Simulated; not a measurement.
# O in [He] 2s2 2p4: an all-electron calculation

Wanted: eigenvalues, radial structure and energy terms of neutral oxygen.

The numbers are computed with a radial shooting solver on a logarithmic mesh, Libxc functionals (non-relativistic Kohn-Sham, SCAN, spin-polarised, spherical densities, point nucleus; open shells are filled with parallel spins first), except any that are marked as measured or tabulated.

## Step 1: The atom as given

| Quantity | Value |
| --- | --- |
| element | oxygen (Z = 8) |
| charge | 0 |
| electrons | 8 |
| configuration | [He] 2s2 2p4 |

Outer shells as boxes (Hund's rule):

O
```
[He] core
2s [↑↓]
2p [↑↓][↑ ][↑ ]
```

## Step 2: Self-consistent calculation

Settings of this run:

```text
Z 8
configuration [He] 2s2 2p4 3s0 3p0
relativity non-relativistic
functional scan,scan
spin polarised
nucleus point
```

Started as:

```sh
> python run_ks.py task.json out
```

The same process makes all the runs of this session.

**Question.** What will this run give?

The runs gave:

| quantity | value |
| --- | --- |
| total energy | -75.04401 hartree |
| exchange-correlation share of it | 11.19 % |
| −T/E | 0.9973 |
| highest occupied level | 2p down, -6.783 eV |
| most extended occupied level | 2p down, <r> = 1.35 bohr |
| radius at density 0.001 e/bohr³ | 3.25 bohr |
| maxima of the radial density | 2 |
| ionisation energy, NIST | 13.618 (exp.) eV |

What this shows: The radial density shows 2 maxima for 2 occupied principal shells. −T/E = 0.9973, near the virial value of 1. The top level binds by 6.783 eV, 50 % of the NIST ionisation energy of 13.618 eV; the potential of a semilocal functional falls off too fast, so its top eigenvalue is too shallow. Open shells are spherical and high-spin; term and fine-structure splittings are not resolved.

**Sources of the measured values.**

From NIST: ionisation energy of O 13.6181 eV.

The run behind this took 0.1 s of wall time on one thread (processor not recorded).
